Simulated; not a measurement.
# SnPb3Se4: what a guessed cell relaxes into

Aim: relax a trial structure of SnPb3Se4 and see where it ends.

Method: DFT PBE, scalar-relativistic, plane waves, PAW.

1 further run of the same task is left out (it didn't finish).

### 1 Starting point

The structure is tetragonal, space group P4/mmm (No. 123). The conventional cell has a = 4.358 Å, b = 4.358 Å, c = 12.326 Å, α = 90.00°, β = 90.00°, γ = 90.00°. Around Sn (site symmetry 4/mmm) lie 6 Se at 3.08 Å. Pb (site symmetry 4mm) is surrounded by 6 Se at 3.08 Å. Pb (site symmetry 4/mmm) is surrounded by 6 Se at 3.08 Å. Se (site symmetry 4mm) is surrounded by 1 Sn at 3.08 Å and 5 Pb at 3.08 Å. Se (site symmetry 4/mmm) is surrounded by 6 Pb at 3.08 Å. Around Se (site symmetry 4/mmm) lie 2 Pb at 3.08 Å and 4 Sn at 3.08 Å.

As a file:

```
Sn Pb Se
1.0
     4.35780    0.00000    0.00000
     0.00000    4.35780    0.00000
     0.00000    0.00000   12.32572
Sn Pb Se
1 3 4
Direct
  0.00000 0.00000 0.00000
  0.50000 0.50000 0.25000
  0.00000 0.00000 0.50000
  0.50000 0.50000 0.75000
  0.00000 0.00000 0.25000
  0.50000 0.50000 0.50000
  0.00000 0.00000 0.75000
  0.50000 0.50000 0.00000
```

The start is an ordering of an alloy on its end members' structure types: elements ordered on the sites of the SnSe type, Pb/Sn on Sn (P4/mmm, No. 123).

### 2 Probe: one point on a coarse mesh

input.yaml reads:

```yaml
crystal:
  lattice:
    - [4.35779888, 0.0, 0.0]
    - [0.0, 4.35779888, 0.0]
    - [0.0, 0.0, 12.32571655]
  atoms:
    - { symbol: Sn, position: [0.0, 0.0, 0.0] }
    - { symbol: Pb, position: [0.5, 0.5, 0.25] }
    - { symbol: Pb, position: [0.0, 0.0, 0.5] }
    - { symbol: Pb, position: [0.5, 0.5, 0.75] }
    - { symbol: Se, position: [0.0, 0.0, 0.25] }
    - { symbol: Se, position: [0.5, 0.5, 0.5] }
    - { symbol: Se, position: [0.0, 0.0, 0.75] }
    - { symbol: Se, position: [0.5, 0.5, 0.0] }
basis:
  ecutwfc: 420
kpoints:
  mp_grid: { grid: [4, 4, 2] }
hamiltonian:
  xc: pbe
scf:
  occupations: { method: gaussian, width: 0.1 }
  lower_state_search: "off"
output:
  forces: true
  stress: true
  eigenvalues: true
```

The run is started by

```
$ dft run input.yaml --threads 1 --pin off --max-ram 2560MiB --backend cpu --events-out ev --progress --plain --runs-dir out
```

What it wrote:

```text
[... 35 lines left out ...]
SCF 1 converged in 6 iterations: F = -63623.934803 eV  dr2 = 7.27e-8
SCF converged after 6 iterations
Free energy (F): -63623.934803 eV
Harris-Foulkes:  -63623.934803 eV  (|F-HF|=5.61e-8)
Internal energy: -63623.925416 eV  (E = F + TS)
E sigma→0 (E₀):  -63623.930109 eV
Entropy (-TS):   -0.009387 eV (-1.173 meV/atom)
Fermi energy:    8.776347 eV
--- Per-component energies (eV) ---
  E_band       = -1801.960052
  E_kinetic    = 1518.140606
  E_local      = -14117.411661  (includes V_loc(G=0)·N_el)
  E_nonlocal   = -1366.319403
  E_hartree    = 6758.587206
  E_xc         = -1463.334547
  E_vxc        = -887.088108  (∫ρ·V_xc dr)
  E_paw        = -42987.992189  (= ΣΔE_a)
  E_vpaw       = -466.452350  (= ΣTr[D̂ρ^β])
  E_aug_tail   = -0.002315  (compensation charges beyond the density's cutoff)
  E_ewald      = -11965.593114
  E_smearing   = -0.009387  (= −TS)
  E_closure    = 0.000000  (closes the sum)
  Σ components = -63623.934803   (vs F -63623.934803, Δ=0.00e0)
--- Forces (eV/Å), atoms counted from 1 ---
  atom   1  Sn     0.00000000    -0.00000000     0.00000000
  atom   2  Pb     0.00000000     0.00000000     0.00513563
  atom   3  Pb     0.00000000    -0.00000000     0.00000000
  atom   4  Pb    -0.00000000     0.00000000    -0.00513563
  atom   5  Se     0.00000000     0.00000000    -0.20153971
  atom   6  Se     0.00000000    -0.00000000     0.00000000
  atom   7  Se    -0.00000000     0.00000000     0.20153971
  atom   8  Se     0.00000000    -0.00000000     0.00000000
  max |Σ_I F_I| component: 1.00e-27 eV/Å
--- Stress (GPa, compression-positive) ---
        0.336234      -0.000000      -0.000000
       -0.000000       0.336234       0.000000
       -0.000000       0.000000       0.290665
  P = ⅓ Tr σ = 0.3210 GPa (3.210 kbar)
--- Band table (eV; the first three rows and the last of 12) ---
  k-point 0: bands = ["-38.8138", "-38.8125", "-38.7958", "-38.7958", "-38.7921", "-38.6801", "-38.6801", "-38.6760", "-38.6760", "-38.6760", "-38.6760", "-38.6721", "-38.6721", "-38.6698", "-38.6698", "-38.6487", "-38.6465", "-38.6459", "-38.6443", "-38.6443", "-13.0020", "-12.9981", "-12.9919", "-12.9919", "-12.9883", "-8.3915", "-8.3331", "-8.3161", "-8.3100", "-8.3004", "-8.2982", "-8.2959", "-8.2959", "-8.2952", "-8.2793", "-8.2769", "-8.2734", "-8.2734", "-8.2636", "-8.2636", "-4.8883", "-4.3473", "-4.3191", "-3.6168", "1.1706", "1.1781", "1.7380", "2.8367", "3.6829", "5.3808", "5.3808", "5.9784", "5.9784", "6.0019", "6.0019", "6.7005", "6.7010", "6.7010", "6.9105", "7.0276", "10.7504", "10.8959", "12.1629", "12.8729", "12.8729", "12.9546", "13.0573", "13.1504", "13.1993", "13.1993"]
  k-point 1: bands = ["-38.8138", "-38.8125", "-38.7958", "-38.7958", "-38.7921", "-38.6801", "-38.6801", "-38.6760", "-38.6760", "-38.6760", "-38.6760", "-38.6721", "-38.6721", "-38.6698", "-38.6698", "-38.6487", "-38.6465", "-38.6459", "-38.6443", "-38.6443", "-13.0020", "-12.9981", "-12.9919", "-12.9919", "-12.9883", "-8.3886", "-8.3407", "-8.3161", "-8.3053", "-8.3004", "-8.2982", "-8.2960", "-8.2960", "-8.2952", "-8.2793", "-8.2769", "-8.2731", "-8.2731", "-8.2638", "-8.2638", "-4.7730", "-4.7045", "-3.8733", "-3.8211", "1.0162", "1.3048", "1.7616", "2.6412", "4.7462", "4.8624", "5.5376", "5.5376", "5.5636", "5.5636", "6.4676", "6.4676", "6.4931", "6.4931", "7.4352", "7.4976", "10.9973", "11.1826", "12.2861", "12.5036", "12.7912", "12.7912", "13.0236", "13.0357", "13.0357", "13.1286"]
  k-point 2: bands = ["-38.8138", "-38.8125", "-38.7958", "-38.7958", "-38.7921", "-38.6801", "-38.6801", "-38.6760", "-38.6760", "-38.6760", "-38.6760", "-38.6721", "-38.6721", "-38.6698", "-38.6698", "-38.6487", "-38.6465", "-38.6458", "-38.6443", "-38.6443", "-13.0004", "-12.9935", "-12.9933", "-12.9918", "-12.9911", "-8.3666", "-8.3208", "-8.3113", "-8.3077", "-8.3024", "-8.3002", "-8.2987", "-8.2894", "-8.2857", "-8.2852", "-8.2829", "-8.2769", "-8.2721", "-8.2698", "-8.2658", "-4.6041", "-4.1537", "-4.1473", "-3.6227", "0.4826", "0.5242", "1.0158", "2.0028", "4.0748", "5.8580", "6.2127", "6.2333", "6.3954", "6.4191", "6.4456", "6.4755", "7.0123", "7.4662", "7.5062", "7.7018", "9.9836", "10.0600", "10.8405", "11.2364", "11.4829", "11.4832", "11.5609", "11.6577", "11.8546", "12.4165"]
  k-point 11: bands = ["-38.8138", "-38.8124", "-38.7958", "-38.7958", "-38.7921", "-38.6801", "-38.6801", "-38.6760", "-38.6760", "-38.6760", "-38.6760", "-38.6722", "-38.6722", "-38.6697", "-38.6697", "-38.6488", "-38.6464", "-38.6458", "-38.6443", "-38.6443", "-13.0040", "-12.9943", "-12.9943", "-12.9931", "-12.9830", "-8.3994", "-8.3911", "-8.3704", "-8.3098", "-8.3098", "-8.2983", "-8.2907", "-8.2816", "-8.2815", "-8.2815", "-8.2668", "-8.2668", "-8.2645", "-8.2510", "-8.2510", "-3.7384", "-3.5619", "-3.5609", "-3.5549", "0.8431", "0.8494", "0.8526", "2.2234", "3.8715", "3.8715", "3.8870", "3.8870", "5.0462", "5.0462", "5.0711", "5.0711", "6.3150", "6.3306", "6.3562", "6.4401", "11.9765", "12.2794", "12.2919", "12.3074", "12.5466", "12.5466", "12.6573", "12.6573", "13.9742", "13.9742"]
```

Run time: 6.9 s. Hardware: 1 thread of Intel Xeon 6975P-C (Granite Rapids), shared host; peak memory 0.59 GiB.

The relaxation goes to the converged mesh at once.

(Continued in part 2 of 2.)
